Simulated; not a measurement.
**Se: a listed cell, distorted in several ways**

Aim: see how energy, forces, stress and gap of Se answer to moves of single atoms, random distortions, distortions along a subgroup's directions, distortions that keep the symmetry, other functionals. Nothing is relaxed unless a step says so.

Computed with an electronic-structure code (DFT PBE, scalar-relativistic, plane waves, PAW, unless a step's input says otherwise).

## 1. The system as given

The structure is orthorhombic, space group Cmcm (No. 63). The conventional cell has a = 2.789 Å, b = 8.078 Å, c = 4.613 Å, α = 90.00°, β = 90.00°, γ = 90.00°. Around Se (site symmetry m2m) lie 4 Se at 2.53 to 2.79 Å.

Coordinates:

```xyz
2
Lattice="1.3943 -4.0390 0.0000 1.3943 4.0390 0.0000 0.0000 0.0000 4.6134" Properties=species:S:1:pos:R:3 pbc="T T T"
Se    1.3943   -3.5192    1.1534
Se    1.3943    3.5192    3.4601
```

The structure comes from the Materials Project (structure only).

## 2. All atoms moved at random

Against the listed cell: strain xx, yy, zz, yz, xz, xy = +0.5, +1.3, -2.1, -1.0, +1.7, -0.5 %; atoms moved by 0.10 Å root mean square, at most 0.10 Å.

File input.yaml:

```yaml
crystal:
  lattice:
    - [1.4218070538, -4.0989230001, 0.0633093788]
    - [1.3795590849, 4.0843389419, -0.016824436]
    - [0.0769059014, -0.0457652395, 4.5156727886]
  atoms:
    - { symbol: Se, position: [0.959177767, 0.0777161065, 0.2663262425] }
    - { symbol: Se, position: [0.040822233, 0.9222838935, 0.7336737575] }
basis:
  ecutwfc: 420
kpoints:
  mp_grid: { grid: [14, 14, 8] }
hamiltonian:
  xc: pbe
scf:
  occupations: { method: gaussian, width: 0.1 }
output:
  forces: true
  stress: true
  eigenvalues: true
  populations: true
```

Output, shortened:

```text
Warning: RAYON_NUM_THREADS=1 ignored (pool sized by the plan → 1); use --threads N
[...]
Pseudopotentials: kind: paw
Pseudopotential: Se, paw, valence charge 16, recommended cutoff 420 eV (normal), Se.paw
Functional definition: PBE
[...]
Crystal: 2 atoms, lattice volume = 51.738 Å³
Basis set: ecut = 420 eV, 1019 PW (Γ), exchange–correlation on 60×60×64 points (8 copies of the dense FFT grid, shifted against one another)
Bands: 20, of which v1, the nominal top of the filled ones, is band 16 counted from 1 (15 counted from 0)
Symmetry: 2 space group operations
Space group: P-1 (ITA 2), of the structure as read, at distance tolerance 3.7e-5 Å
k-points: 788 of 1568
[...]
SCF iter   1: F=—  HF=-10937.740638 eV  |F-HF|=—  |Δ(HF+E_count)|=         —  Δρ=2.10e-3  dr2=1.88e-3  ethr=1.77e-3  ⟨swp⟩=5.1  Hψ=73333  notcnv=0
[...]
SCF iter   6: F=-10937.740994 eV  HF=-10937.740994 eV  |F-HF|=9.31e-9  |Δ(HF+E_count)|=   6.69e-8  Δρ=3.39e-6  dr2=4.01e-9  ethr=3.02e-10  ⟨swp⟩=3.5  Hψ=57776  notcnv=0
[...]
SCF converged after 6 iterations
Free energy (F): -10937.740994 eV
[...]
E sigma→0 (E₀):  -10937.739055 eV
Entropy (-TS):   -0.003878 eV (-1.939 meV/atom)
Fermi energy:    7.631925 eV
[...]
--- Forces (eV/Å), atoms counted from 1 ---
  atom   1  Se    -0.05554127     0.71313482    -0.56363931
  atom   2  Se     0.05554127    -0.71313482     0.56363931
[...]
--- Stress (GPa, compression-positive) ---
        2.231910      -0.177832      -0.529887
       -0.177831       3.031831      -1.523986
       -0.529887      -1.523983      10.036189
  P = ⅓ Tr σ = 5.1000 GPa (51.000 kbar)
--- Band table (eV; the first three rows and the last of 788) ---
  k-point 0: bands = ["-40.7729", "-40.7312", "-40.7028", "-40.7015", "-40.6081", "-40.5862", "-40.5272", "-40.5252", "-40.5093", "-40.5069", "-8.5712", "-3.9396", "0.8828", "5.1621", "5.5053", "9.3590", "10.6061", "12.1692", "13.0885", "15.1442"]
[...]
--- Löwdin populations: 2 sites ---
  site symbol       q [e]
     0     Se     15.9465
     1     Se     15.9465
  spilling = 0.003343 (of n_electrons = 32.000000)
```

Wall time 39 s (1 thread of an x86-64 CPU, shared host); peak memory 0.83 GiB.

By site:

```
atom  Löwdin electrons
 Se1             15.95
 Se2             15.95
```

## 3. One atom moved

Against the listed cell: atom 1 (Se) moved by 0.09 Å.

File input.yaml:

```yaml
crystal:
  lattice:
    - [1.39426943, -4.039002765, 0.0]
    - [1.39426943, 4.039002765, 0.0]
    - [0.0, 0.0, 4.6134314]
  atoms:
    - { symbol: Se, position: [0.9613892862, 0.098419814, 0.2506936269] }
    - { symbol: Se, position: [0.06434468, 0.93565532, 0.75] }
basis:
  ecutwfc: 420
kpoints:
  mp_grid: { grid: [14, 14, 8] }
hamiltonian:
  xc: pbe
scf:
  occupations: { method: gaussian, width: 0.1 }
output:
  forces: true
  stress: true
  eigenvalues: true
```

Output, shortened:

```text
Warning: RAYON_NUM_THREADS=1 ignored (pool sized by the plan → 1); use --threads N
[...]
Pseudopotentials: kind: paw
Pseudopotential: Se, paw, valence charge 16, recommended cutoff 420 eV (normal), Se.paw
Functional definition: PBE
[...]
Crystal: 2 atoms, lattice volume = 51.961 Å³
Basis set: ecut = 420 eV, 1015 PW (Γ), exchange–correlation on 60×60×64 points (8 copies of the dense FFT grid, shifted against one another)
Bands: 20, of which v1, the nominal top of the filled ones, is band 16 counted from 1 (15 counted from 0)
Symmetry: 2 space group operations
Space group: P-1 (ITA 2), of the structure as read, at distance tolerance 3.7e-5 Å
k-points: 788 of 1568
[...]
SCF iter   1: F=—  HF=-10937.813885 eV  |F-HF|=—  |Δ(HF+E_count)|=         —  Δρ=2.19e-3  dr2=2.84e-3  ethr=1.77e-3  ⟨swp⟩=5.1  Hψ=71859  notcnv=0
[...]
SCF iter   6: F=-10937.813592 eV  HF=-10937.813592 eV  |F-HF|=5.88e-9  |Δ(HF+E_count)|=   3.26e-8  Δρ=1.96e-6  dr2=2.25e-9  ethr=1.04e-10  ⟨swp⟩=2.7  Hψ=63009  notcnv=0
[...]
SCF converged after 6 iterations
Free energy (F): -10937.813592 eV
[...]
E sigma→0 (E₀):  -10937.811212 eV
Entropy (-TS):   -0.004760 eV (-2.380 meV/atom)
Fermi energy:    7.661790 eV
[...]
--- Forces (eV/Å), atoms counted from 1 ---
  atom   1  Se    -0.12915513    -0.27265108    -0.00328309
  atom   2  Se     0.12915513     0.27265108     0.00328309
[...]
--- Stress (GPa, compression-positive) ---
        2.495233      -0.443033       0.004719
       -0.443033       0.064151      -0.005143
        0.004719      -0.005143       0.594260
  P = ⅓ Tr σ = 1.0512 GPa (10.512 kbar)
--- Band table (eV; the first three rows and the last of 788) ---
  k-point 0: bands = ["-40.8176", "-40.7906", "-40.7809", "-40.7742", "-40.6755", "-40.6506", "-40.6008", "-40.5986", "-40.5837", "-40.5787", "-8.2192", "-4.3393", "1.2109", "5.2279", "5.6023", "9.7601", "9.9182", "12.0032", "13.2073", "14.3874"]
[...]
```

Wall time 32 s (1 thread of an x86-64 CPU, shared host); peak memory 0.87 GiB.

## 4. A random distortion

What differs from the listed cell: strain xx, yy, zz, yz, xz, xy = -0.6, +1.4, +0.5, +0.0, +2.0, -1.3 %; atoms moved by 0.10 Å root mean square, at most 0.10 Å.

File input.yaml:

```yaml
crystal:
  lattice:
    - [1.4367942481, -4.1112543431, 0.027077588]
    - [1.3357383989, 4.076369722, 0.0286931892]
    - [0.092268628, 0.0009226863, 4.635022259]
  atoms:
    - { symbol: Se, position: [0.9316924677, 0.0758311858, 0.2667836028] }
    - { symbol: Se, position: [0.0683075323, 0.9241688142, 0.7332163972] }
basis:
  ecutwfc: 420
kpoints:
  mp_grid: { grid: [14, 14, 8] }
hamiltonian:
  xc: pbe
scf:
  occupations: { method: gaussian, width: 0.1 }
output:
  forces: true
  stress: true
  eigenvalues: true
  populations: true
```

Output, shortened:

```text
Warning: RAYON_NUM_THREADS=1 ignored (pool sized by the plan → 1); use --threads N
[...]
Pseudopotentials: kind: paw
Pseudopotential: Se, paw, valence charge 16, recommended cutoff 420 eV (normal), Se.paw
Functional definition: PBE
[...]
Crystal: 2 atoms, lattice volume = 52.579 Å³
Basis set: ecut = 420 eV, 1039 PW (Γ), exchange–correlation on 60×60×64 points (8 copies of the dense FFT grid, shifted against one another)
Bands: 20, of which v1, the nominal top of the filled ones, is band 16 counted from 1 (15 counted from 0)
Symmetry: 2 space group operations
Space group: P-1 (ITA 2), of the structure as read, at distance tolerance 3.7e-5 Å
k-points: 788 of 1568
[...]
SCF iter   1: F=—  HF=-10937.766516 eV  |F-HF|=—  |Δ(HF+E_count)|=         —  Δρ=1.62e-3  dr2=1.54e-3  ethr=1.77e-3  ⟨swp⟩=5.1  Hψ=72192  notcnv=0
[...]
SCF iter   6: F=-10937.766827 eV  HF=-10937.766827 eV  |F-HF|=1.54e-9  |Δ(HF+E_count)|=   2.99e-8  Δρ=2.43e-6  dr2=2.56e-9  ethr=3.13e-10  ⟨swp⟩=5.4  Hψ=70847  notcnv=0
[...]
SCF converged after 6 iterations
Free energy (F): -10937.766827 eV
[...]
E sigma→0 (E₀):  -10937.764657 eV
Entropy (-TS):   -0.004341 eV (-2.171 meV/atom)
Fermi energy:    7.615296 eV
[...]
--- Forces (eV/Å), atoms counted from 1 ---
  atom   1  Se     0.04231282    -0.53569969     0.02052232
  atom   2  Se    -0.04231282     0.53569969    -0.02052232
[...]
--- Stress (GPa, compression-positive) ---
        3.299938       0.149721      -0.382626
        0.149721      -1.196384       0.342642
       -0.382626       0.342642      -0.575515
  P = ⅓ Tr σ = 0.5093 GPa (5.093 kbar)
--- Band table (eV; the first three rows and the last of 788) ---
  k-point 0: bands = ["-40.9408", "-40.9104", "-40.9021", "-40.8939", "-40.8029", "-40.7869", "-40.7293", "-40.7279", "-40.7161", "-40.7145", "-8.2771", "-4.6178", "1.3770", "4.8120", "5.5884", "9.4156", "9.8812", "11.9075", "13.0765", "13.7852"]
[...]
--- Löwdin populations: 2 sites ---
  site symbol       q [e]
     0     Se     15.9557
     1     Se     15.9557
  spilling = 0.002768 (of n_electrons = 32.000000)
```

It took 34 s on 1 thread of an x86-64 CPU, shared host; peak memory 0.84 GiB.

Site by site:

```
atom  Löwdin electrons
 Se1             15.96
 Se2             15.96
```

Sizes of the forces (eV/Å): Se1 0.54, Se2 0.54.

## 5. Strain and moves within the space group

What differs from the listed cell: strain xx, yy, zz, yz, xz, xy = +6.0, -1.2, -4.8, +0.0, +0.0, +0.0 %; atoms moved by 0.10 Å root mean square, at most 0.10 Å.

File input.yaml:

```yaml
crystal:
  lattice:
    - [1.4780650227, -3.9919079928, 0.0]
    - [1.4780650227, 3.9919079928, 0.0]
    - [0.0, 0.0, 4.3912946781]
  atoms:
    - { symbol: Se, position: [0.9480346133, 0.0519653867, 0.25] }
    - { symbol: Se, position: [0.0519653867, 0.9480346133, 0.75] }
basis:
  ecutwfc: 420
kpoints:
  mp_grid: { grid: [16, 16, 10] }
hamiltonian:
  xc: pbe
scf:
  occupations: { method: gaussian, width: 0.1 }
output:
  forces: true
  stress: true
  eigenvalues: true
```

Output, shortened:

```text
Warning: RAYON_NUM_THREADS=1 ignored (pool sized by the plan → 1); use --threads N
[...]
Pseudopotentials: kind: paw
Pseudopotential: Se, paw, valence charge 16, recommended cutoff 420 eV (normal), Se.paw
Functional definition: PBE
[...]
Crystal: 2 atoms, lattice volume = 51.820 Å³
Basis set: ecut = 420 eV, 1003 PW (Γ), exchange–correlation on 60×60×60 points (8 copies of the dense FFT grid, shifted against one another)
Bands: 20, of which v1, the nominal top of the filled ones, is band 16 counted from 1 (15 counted from 0)
Symmetry: 8 space group operations
Space group: Cmcm (ITA 63), of the structure as read, at distance tolerance 3.7e-5 Å
k-points: 438 of 2560
[...]
SCF iter   1: F=—  HF=-10937.461304 eV  |F-HF|=—  |Δ(HF+E_count)|=         —  Δρ=2.24e-3  dr2=2.69e-3  ethr=1.77e-3  ⟨swp⟩=5.2  Hψ=41018  notcnv=0
[...]
SCF iter   6: F=-10937.461465 eV  HF=-10937.461465 eV  |F-HF|=1.11e-10  |Δ(HF+E_count)|=   7.90e-8  Δρ=1.58e-6  dr2=9.47e-10  ethr=1.02e-10  ⟨swp⟩=3.3  Hψ=33027  notcnv=0
[...]
SCF converged after 6 iterations
Free energy (F): -10937.461465 eV
[...]
E sigma→0 (E₀):  -10937.458054 eV
Entropy (-TS):   -0.006821 eV (-3.410 meV/atom)
Fermi energy:    7.439423 eV
[...]
--- Forces (eV/Å), atoms counted from 1 ---
  atom   1  Se     0.00000000     1.83592174     0.00000000
  atom   2  Se     0.00000000    -1.83592174     0.00000000
[...]
--- Stress (GPa, compression-positive) ---
       -1.134693       0.000000       0.000000
        0.000000       5.835695       0.000000
        0.000000       0.000000      17.978025
  P = ⅓ Tr σ = 7.5597 GPa (75.597 kbar)
--- Band table (eV; the first three rows and the last of 438) ---
  k-point 0: bands = ["-40.8631", "-40.8055", "-40.7601", "-40.7583", "-40.7063", "-40.6782", "-40.5842", "-40.5820", "-40.5765", "-40.5711", "-8.7714", "-3.2164", "0.3606", "4.9758", "6.1045", "7.8961", "11.4842", "11.6645", "13.1634", "15.2311"]
[...]
```

Wall time 16 s (1 thread of an x86-64 CPU, shared host); peak memory 0.63 GiB.

## 6. Strain and moves within the space group

What differs from the listed cell: strain xx, yy, zz, yz, xz, xy = +5.1, -5.8, -2.0, +0.0, +0.0, +0.0 %; atoms moved by 0.15 Å root mean square, at most 0.15 Å.

File input.yaml:

```yaml
crystal:
  lattice:
    - [1.4654887125, -3.8065177658, 0.0]
    - [1.4654887125, 3.8065177658, 0.0]
    - [0.0, 0.0, 4.5198710112]
  atoms:
    - { symbol: Se, position: [0.91708638, 0.08291362, 0.25] }
    - { symbol: Se, position: [0.08291362, 0.91708638, 0.75] }
basis:
  ecutwfc: 420
kpoints:
  mp_grid: { grid: [16, 16, 10] }
hamiltonian:
  xc: pbe
scf:
  occupations: { method: gaussian, width: 0.1 }
output:
  forces: true
  stress: true
  eigenvalues: true
```

Output, shortened:

```text
Warning: RAYON_NUM_THREADS=1 ignored (pool sized by the plan → 1); use --threads N
[...]
Pseudopotentials: kind: paw
Pseudopotential: Se, paw, valence charge 16, recommended cutoff 420 eV (normal), Se.paw
Functional definition: PBE
[...]
Crystal: 2 atoms, lattice volume = 50.427 Å³
Basis set: ecut = 420 eV, 975 PW (Γ), exchange–correlation on 60×60×64 points (8 copies of the dense FFT grid, shifted against one another)
Bands: 20, of which v1, the nominal top of the filled ones, is band 16 counted from 1 (15 counted from 0)
Symmetry: 8 space group operations
Space group: Cmcm (ITA 63), of the structure as read, at distance tolerance 3.7e-5 Å
k-points: 438 of 2560
[...]
SCF iter   1: F=—  HF=-10937.694800 eV  |F-HF|=—  |Δ(HF+E_count)|=         —  Δρ=3.08e-3  dr2=4.59e-3  ethr=1.77e-3  ⟨swp⟩=5.2  Hψ=39787  notcnv=0
[...]
SCF iter   7: F=-10937.693692 eV  HF=-10937.693692 eV  |F-HF|=7.44e-10  |Δ(HF+E_count)|=   1.44e-7  Δρ=4.60e-6  dr2=1.99e-8  ethr=3.13e-10  ⟨swp⟩=5.4  Hψ=39271  notcnv=0
[...]
SCF converged after 7 iterations
Free energy (F): -10937.693692 eV
[...]
E sigma→0 (E₀):  -10937.691454 eV
Entropy (-TS):   -0.004478 eV (-2.239 meV/atom)
Fermi energy:    8.048311 eV
[...]
--- Forces (eV/Å), atoms counted from 1 ---
  atom   1  Se    -0.00000000    -0.77818909     0.00000000
  atom   2  Se     0.00000000     0.77818909     0.00000000
[...]
--- Stress (GPa, compression-positive) ---
       -2.444216       0.000000      -0.000000
        0.000000      -0.708153       0.000000
       -0.000000       0.000000      -2.617056
  P = ⅓ Tr σ = -1.9231 GPa (-19.231 kbar)
--- Band table (eV; the first three rows and the last of 438) ---
  k-point 0: bands = ["-40.4198", "-40.3970", "-40.3953", "-40.3824", "-40.3355", "-40.3045", "-40.2303", "-40.2275", "-40.2270", "-40.2216", "-7.5151", "-3.6282", "2.1049", "5.4047", "7.1535", "9.3972", "10.3455", "11.2822", "14.0317", "14.7989"]
[...]
```

Wall time 18 s (1 thread of an x86-64 CPU, shared host); peak memory 0.62 GiB.

## 7. Another functional, on a distorted cell: r2SCAN

What differs from the listed cell: strain xx, yy, zz, yz, xz, xy = -1.5, -3.8, -0.2, +0.0, +0.0, +0.0 %; atoms moved by 0.03 Å root mean square, at most 0.03 Å.

File input.yaml:

```yaml
crystal:
  lattice:
    - [1.3733972166, -3.884187789, 0.0]
    - [1.3733972166, 3.884187789, 0.0]
    - [0.0, 0.0, 4.6056808352]
  atoms:
    - { symbol: Se, position: [0.939369108, 0.060630892, 0.25] }
    - { symbol: Se, position: [0.060630892, 0.939369108, 0.75] }
basis:
  ecutwfc: 500
kpoints:
  mp_grid: { grid: [16, 16, 10] }
hamiltonian:
  xc: r2scan
scf:
  occupations: { method: gaussian, width: 0.1 }
output:
  forces: true
  stress: true
  eigenvalues: true
```

Output, shortened:

```text
Warning: RAYON_NUM_THREADS=1 ignored (pool sized by the plan → 1); use --threads N
[...]
Pseudopotentials: kind: paw
Pseudopotential: Se, paw, valence charge 16, recommended cutoff 500 eV (meta_gga), Se.paw
Functional definition: r2SCAN
[...]
Crystal: 2 atoms, lattice volume = 49.138 Å³
Basis set: ecut = 500 eV, 1251 PW (Γ), exchange–correlation on 128×128×144 points (64 copies of the dense FFT grid, shifted against one another)
Bands: 20, of which v1, the nominal top of the filled ones, is band 16 counted from 1 (15 counted from 0)
Symmetry: 8 space group operations
Space group: Cmcm (ITA 63), of the structure as read, at distance tolerance 3.7e-5 Å
k-points: 438 of 2560
[...]
SCF iter   1: F=—  HF=-10955.789565 eV  |F-HF|=—  |Δ(HF+E_count)|=         —  Δρ=3.36e-3  dr2=3.66e-3  dr2_τ=4.05e-3  ethr=1.77e-3  ⟨swp⟩=5.1  Hψ=40695  notcnv=0
[...]
SCF iter   6: F=-10955.799508 eV  HF=-10955.799508 eV  |F-HF|=4.99e-9  |Δ(HF+E_count)|=   4.22e-8  Δρ=3.76e-6  dr2=4.77e-9  dr2_τ=2.46e-10  ethr=3.13e-10  ⟨swp⟩=5.8  Hψ=36230  notcnv=0
[...]
SCF converged after 6 iterations
Free energy (F): -10955.799508 eV
[...]
E sigma→0 (E₀):  -10955.797743 eV
Entropy (-TS):   -0.003530 eV (-1.765 meV/atom)
Fermi energy:    8.152510 eV
[...]
--- Forces (eV/Å), atoms counted from 1 ---
  atom   1  Se    -0.00000000     0.40451464     0.00000000
  atom   2  Se     0.00000000    -0.40451464     0.00000000
[...]
--- Stress (GPa, compression-positive) ---
        1.503286       0.000000      -0.000000
        0.000000       2.238921       0.000000
       -0.000000       0.000000       5.681069
  P = ⅓ Tr σ = 3.1411 GPa (31.411 kbar)
--- Band table (eV; the first three rows and the last of 438) ---
  k-point 0: bands = ["-41.2818", "-41.2404", "-41.2246", "-41.2150", "-41.1029", "-41.0790", "-41.0274", "-41.0254", "-41.0070", "-41.0038", "-8.8041", "-4.2631", "0.8801", "5.7087", "5.9437", "10.5265", "11.2480", "13.2713", "14.2986", "15.8838"]
[...]
```

Wall time 36 s (1 thread of an x86-64 CPU, shared host); peak memory 0.86 GiB.

## 8. A distortion that keeps the symmetry

The change: strain xx, yy, zz, yz, xz, xy = -5.4, +5.1, +2.0, +0.0, +0.0, +0.0 %; atoms moved by 0.10 Å root mean square, at most 0.10 Å.

File input.yaml:

```yaml
crystal:
  lattice:
    - [1.3185187719, -4.2456381465, 0.0]
    - [1.3185187719, 4.2456381465, 0.0]
    - [0.0, 0.0, 4.7064843113]
  atoms:
    - { symbol: Se, position: [0.9480346133, 0.0519653867, 0.25] }
    - { symbol: Se, position: [0.0519653867, 0.9480346133, 0.75] }
basis:
  ecutwfc: 420
kpoints:
  mp_grid: { grid: [16, 16, 10] }
hamiltonian:
  xc: pbe
scf:
  occupations: { method: gaussian, width: 0.1 }
output:
  forces: true
  stress: true
  eigenvalues: true
```

Output, shortened:

```text
Warning: RAYON_NUM_THREADS=1 ignored (pool sized by the plan → 1); use --threads N
[...]
Pseudopotentials: kind: paw
Pseudopotential: Se, paw, valence charge 16, recommended cutoff 420 eV (normal), Se.paw
Functional definition: PBE
[...]
Crystal: 2 atoms, lattice volume = 52.693 Å³
Basis set: ecut = 420 eV, 1045 PW (Γ), exchange–correlation on 60×60×64 points (8 copies of the dense FFT grid, shifted against one another)
Bands: 20, of which v1, the nominal top of the filled ones, is band 16 counted from 1 (15 counted from 0)
Symmetry: 8 space group operations
Space group: Cmcm (ITA 63), of the structure as read, at distance tolerance 3.7e-5 Å
k-points: 438 of 2560
[...]
SCF iter   1: F=—  HF=-10937.729087 eV  |F-HF|=—  |Δ(HF+E_count)|=         —  Δρ=1.79e-3  dr2=1.25e-3  ethr=1.77e-3  ⟨swp⟩=5.1  Hψ=40422  notcnv=0
[...]
SCF iter   6: F=-10937.729731 eV  HF=-10937.729731 eV  |F-HF|=1.36e-10  |Δ(HF+E_count)|=   1.52e-8  Δρ=9.06e-7  dr2=2.92e-10  ethr=2.34e-11  ⟨swp⟩=3.0  Hψ=29028  notcnv=0
[...]
SCF converged after 6 iterations
Free energy (F): -10937.729731 eV
[...]
E sigma→0 (E₀):  -10937.726652 eV
Entropy (-TS):   -0.006158 eV (-3.079 meV/atom)
Fermi energy:    7.502041 eV
[...]
--- Forces (eV/Å), atoms counted from 1 ---
  atom   1  Se     0.00000000     0.28802458     0.00000000
  atom   2  Se     0.00000000    -0.28802458     0.00000000
[...]
--- Stress (GPa, compression-positive) ---
       10.204915       0.000000       0.000000
        0.000000       1.070884       0.000000
        0.000000       0.000000       6.269345
  P = ⅓ Tr σ = 5.8484 GPa (58.484 kbar)
--- Band table (eV; the first three rows and the last of 438) ---
  k-point 0: bands = ["-41.0126", "-40.9702", "-40.9636", "-40.9494", "-40.8260", "-40.8115", "-40.7721", "-40.7710", "-40.7500", "-40.7485", "-8.8901", "-4.9619", "0.3858", "4.3860", "5.2371", "9.8189", "10.7587", "12.0096", "13.2663", "14.7432"]
[...]
```

It took 17 s on 1 thread of an x86-64 CPU, shared host; peak memory 0.64 GiB.

## 9. Results

```
step                                             case  energy (meV/atom)  pressure (GPa)  largest force (eV/Å)  gap on the mesh (eV)
   2                        all atoms moved at random               +0.0             5.1                  0.91                  0.00
   3                                   one atom moved              -36.1             1.1                  0.30                  0.00
   4                              a random distortion              -12.8             0.5                  0.54                  0.00
   5          strain and moves within the space group            +140.5*             7.6                  1.84                  0.00
   6          strain and moves within the space group             +23.8*            -1.9                  0.78                  0.00
   7  another functional, on a distorted cell: r2SCAN                n/a             3.1                  0.40                  0.00
   8             a distortion that keeps the symmetry              +6.2*             5.8                  0.29                  0.00
```

Energies are counted from step 2, with the smearing taken to zero; a star marks another k mesh, which blurs the difference by a few meV. Other atoms or functionals have another zero of energy (n/a). A gap of 0.00 means a metal on the mesh.

What this shows: Among the distorted cells of the listed formula and level the largest force, 1.84 eV/Å, acts on Se1 in step 5. The distorted cells of the listed formula and level are metallic on the mesh. Spin polarisation was off, and a magnetic state may lie lower.
